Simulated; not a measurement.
# As2H (quartet): one geometry, many settings

What do other methods and options give for As2H (quartet) at this geometry, and how long do they take?

Method: the settings change from run to run; program: unnamed code, Gaussian basis.

20 further runs of the same task are left out: 9 that didn't finish, 11 set aside as unsound or not needed. Runs told in other sessions of the task aren't counted.

**1. The geometry**

The geometry is a PBE0/def2-TZVP stationary point (not a proven minimum) of the parent state, kept for this charge and spin. No spin-orbit coupling is included. The filled d shell of As may be among the frozen orbitals whatever the setting's name suggests.

3 atoms, charge 0, spin multiplicity 4.

Atoms are counted from 1 here; the program's logs count them from 0.

Bond lengths: As1–As2 2.222 Å, As1–H3 1.535 Å. Angles: As2–As1–H3 94.2°.

Coordinates:

```
atom   x (Å)    y (Å)    z (Å)
 As1  0.0000  -0.0354   1.1025
 As2  0.0000   0.0154  -1.1193
  H3  0.0000   1.4920   1.2500
```

**2. CCSDT/cc-pVDZ**

in.yaml reads:

```yaml
crystal:
  periodic: [false, false, false]
  atoms:
    - {symbol: As, position_ang: [0.000000, -0.035432, 1.102516]}
    - {symbol: As, position_ang: [0.000000, 0.015359, -1.119333]}
    - {symbol: H, position_ang: [0.000000, 1.492029, 1.250029]}
basis:
  gaussian: {orbitals: cc-pVDZ}
magnetization: {spin_polarized: false, initial_magnetization: 3}
hamiltonian: {xc: {name: PBE}}
correlation: {method: ccsdt, electrons: outside_noble_gas}
```

Run with:

```console
dft run in.yaml --threads 1 --pin off --events-out ev --progress --plain --max-ram 2393MiB
```

The log of the run, shortened:

```text
Functional definition: PBE
  name "PBE"
  cite "Perdew, Burke & Ernzerhof, Phys. Rev. Lett. 77, 3865 (1996) doi:10.1103/PhysRevLett.77.3865"
  parent pbe
[...]
1181 factors; integrals over basis functions are off by at most 2.1e-7 eV
[...]
mean field -121676.57229589 eV, -4471.5315565311 hartree, gradient 2.1e-6 eV, S^2 3.750000; 6 other end points of the search recorded, 0 dependent functions left out
[...]
28 core orbitals not correlated: weight in the atoms' cores, before any rotation towards them, 0.999 or more for the frozen orbitals, at most 0.000 for the correlated occupied ones
reference -121603.61320310 eV, -4468.8503593245 hartree; 7, 4 occupied and 24, 27 virtual orbitals, 1181 factors
second order -4.45763790 eV of doubles, -0.35877994 eV of singles
cycle   1  -5.30849519 eV  change   -4.9e-1 eV  update   6.7e-2
[...]
cycle  16  -5.68441438 eV  change   -1.1e-6 eV  update   1.1e-6
Total energy: -121609.29761748 eV, -4469.0592576999 hartree
```

Run time: 16 s. Hardware: 1 thread of Arm Neoverse V1, shared host.

From the report: correlation -5.6844 eV; T1 0.026; largest double amplitude 0.05. The orbitals are Kohn-Sham ones, so correlation energy and T1 don't compare with those on Hartree-Fock orbitals.

**3. BCCD on ROHF/cc-pVDZ**

in.yaml: that of step 2 with these lines changed.

```diff
@@ -9,3 +9,2 @@
 magnetization: {spin_polarized: false, initial_magnetization: 3}
-hamiltonian: {xc: {name: PBE}}
-correlation: {method: ccsdt, electrons: outside_noble_gas}
+correlation: {method: bccd, electrons: outside_noble_gas}
```

The command is unchanged.

The log of the run, shortened:

```text
Functional definition: HF
  name "HF"
  cite "Fock, Z. Phys. 61, 126 (1930) doi:10.1007/BF01340294"
  parent pbe
[...]
702 factors; integrals over basis functions are off by at most 1.2e-3 eV
[...]
mean field -121604.35942544 eV, -4468.8777824898 hartree, gradient 1.8e-6 eV, S^2 3.750000; 4 other end points of the search recorded, 0 dependent functions left out
[...]
determinant -121604.35942544 eV, -4468.8777824898 hartree, with singles and doubles -121609.57814860 eV, -4469.0695670284 hartree
determinant -121603.02085472 eV, -4468.8285909231 hartree, with singles and doubles -121608.62439349 eV, -4469.0345171745 hartree
determinant -121601.49513368 eV, -4468.7725217089 hartree, with singles and doubles -121606.83363059 eV, -4468.9687078519 hartree
28 core orbitals not correlated: weight in the atoms' cores, before any rotation towards them, 1.000 or more for the frozen orbitals, at most 0.000 for the correlated occupied ones
reference -121604.35942544 eV, -4468.8777824898 hartree; 7, 4 occupied and 24, 27 virtual orbitals, 702 factors
second order -4.24541725 eV of doubles, -0.13288273 eV of singles
cycle   1  -5.21935133 eV  change   -6.3e-4 eV  update   3.1e-3
[...]
cycle   8  -5.21708293 eV  change    1.6e-6 eV  update   1.2e-5
Total energy: -121609.57650837 eV, -4469.0695067512 hartree
```

Run time: 6.5 s. Hardware: 1 thread of Arm Neoverse V1, shared host.

From the report: correlation -5.2171 eV; largest double amplitude 0.05.

**4. CCSD on ROHF/cc-pVDZ**

in.yaml: that of step 3 with these lines changed.

```diff
@@ -7,4 +7,4 @@
 basis:
-  gaussian: {orbitals: cc-pVDZ}
+  gaussian: {orbitals: cc-pVDZ, fitting: {mean_field: def2-universal-jkfit}}
 magnetization: {spin_polarized: false, initial_magnetization: 3}
-correlation: {method: bccd, electrons: outside_noble_gas}
+correlation: {method: ccsd, electrons: valence, diis_vectors: 2}
```

Launched as before.

The log of the run, shortened:

```text
Functional definition: HF
  name "HF"
  cite "Fock, Z. Phys. 61, 126 (1930) doi:10.1007/BF01340294"
  parent pbe
[...]
550 factors; integrals over basis functions are off by at most 3.9e-1 eV
[...]
mean field -121604.35691835 eV, -4468.8776903557 hartree, gradient 1.1e-6 eV, S^2 3.750000; 4 other end points of the search recorded, 0 dependent functions left out
determinant -121604.35691835 eV, -4468.8776903557 hartree, with singles and doubles -121610.47306659 eV, -4469.1024546579 hartree
determinant -121603.01860632 eV, -4468.8285082957 hartree, with singles and doubles -121609.51220509 eV, -4469.0671436491 hartree
determinant -121601.49272124 eV, -4468.7724330533 hartree, with singles and doubles -121607.71913008 eV, -4469.0012493580 hartree
18 core orbitals not correlated: weight in the atoms' cores, before any rotation towards them, 1.000 or more for the frozen orbitals, at most 0.000 for the correlated occupied ones
reference -121604.35691835 eV, -4468.8776903557 hartree; 17, 14 occupied and 24, 27 virtual orbitals, 550 factors
second order -5.19345198 eV of doubles, -0.14332325 eV of singles
cycle   1  -6.11595851 eV  change    1.9e-4 eV  update   6.8e-4
[...]
cycle   6  -6.11606530 eV  change   -3.7e-5 eV  update   2.8e-5
Total energy: -121610.47298364 eV, -4469.1024516097 hartree
```

Run time: 9 s. Hardware: 1 thread of Arm Neoverse V1, shared host.

From the report: correlation -6.1161 eV; T1 0.012; largest double amplitude 0.05.

**5. NEVPT2(11,7)/6-31G**

in.yaml reads:

```yaml
crystal:
  periodic: [false, false, false]
  atoms:
    - {symbol: As, position_ang: [0.000000, -0.035432, 1.102516]}
    - {symbol: As, position_ang: [0.000000, 0.015359, -1.119333]}
    - {symbol: H, position_ang: [0.000000, 1.492029, 1.250029]}
basis:
  gaussian: {orbitals: 6-31G}
magnetization: {spin_polarized: false, initial_magnetization: 3}
correlation: {method: sc_nevpt2, electrons: outside_noble_gas, active_space: {window: {electrons: 11, orbitals: 7}}}
accuracy: high
```

Launched as before.

The log of the run:

```text
Functional definition: HF
  name "HF"
  cite "Fock, Z. Phys. 61, 126 (1930) doi:10.1007/BF01340294"
  parent pbe
  exchange = exact_x
  correlation = 0
932 factors; integrals over basis functions are off by at most 3.9e-9 eV
mean field evaluation 1: about -121585.9806 eV, gradient 8.7e0 eV
mean field evaluation 2: about -121585.9919 eV, gradient 8.8e0 eV
mean field evaluation 4: about -121586.6440 eV, gradient 1.3e0 eV
mean field evaluation 8: about -121586.6513 eV, gradient 1.8e-4 eV
mean field evaluation 16: about -121586.1094 eV, gradient 2.8e0 eV
mean field -121586.65124980 eV, -4468.2270190379 hartree, gradient 1.4e-8 eV, S^2 3.750000; 2 other end points of the search recorded, 0 dependent functions left out
reference -121586.65124980 eV, -4468.2270190379 hartree; 35, 32 occupied and 25, 28 virtual orbitals, 932 factors
state -121586.66009542 eV, -4468.2273441085 hartree
state -121586.66009542 eV, -4468.2273441085 hartree; corrected -121588.27906249 eV, -4468.2868400509 hartree
Total energy: -121588.27906249 eV, -4468.2868400509 hartree
```

Run time: 4.6 s. Hardware: 1 thread of Arm Neoverse V1, shared host.

From the report: 15 determinants; active occupations 2.00, 2.00, 2.00, 2.00, 1.00, 1.00, 1.00.

**6. All runs side by side**

Where basis and cores are those of an earlier UCCSDT(Q)/cc-pVDZ run (-121609.7601 eV), and the records show the same count of frozen orbitals and kind of state, the miss against it is given; a blank cell means that this couldn't be shown.

```
                          level         correlated  functions   energy (eV)  from UCCSDT(Q) (meV)   time
CCSDT/cc-pVDZ (on PBE orbitals)  outside noble gas         59  -121609.2976                 462.4   16 s
           BCCD on ROHF/cc-pVDZ  outside noble gas         59  -121609.5765                 183.6  6.5 s
           CCSD on ROHF/cc-pVDZ            valence         59  -121610.4730                          9 s
             NEVPT2(11,7)/6-31G  outside noble gas         60  -121588.2791                        4.6 s
```

**7. Outcome**

| quantity | value |
| --- | --- |
| runs | 4 |
| quickest | NEVPT2(11,7)/6-31G, 4.6 s |
| slowest | CCSDT/cc-pVDZ (on PBE orbitals), 16 s |

Total energies in different bases, with other cores or another treatment of relativity can't be set against each other. «valence» and «outside noble gas» are the program's key words; the logs give how many orbitals each freezes, and for Ga to Kr the 3d shell needn't follow the word's plain sense. CCSDT/cc-pVDZ (on PBE orbitals) took 3 times as long as NEVPT2(11,7)/6-31G; the jobs differ in more than the method. Among the correlated runs with a miss given, it spans +184 to +462 meV. Cores frozen from Kohn-Sham orbitals shift the total energy.
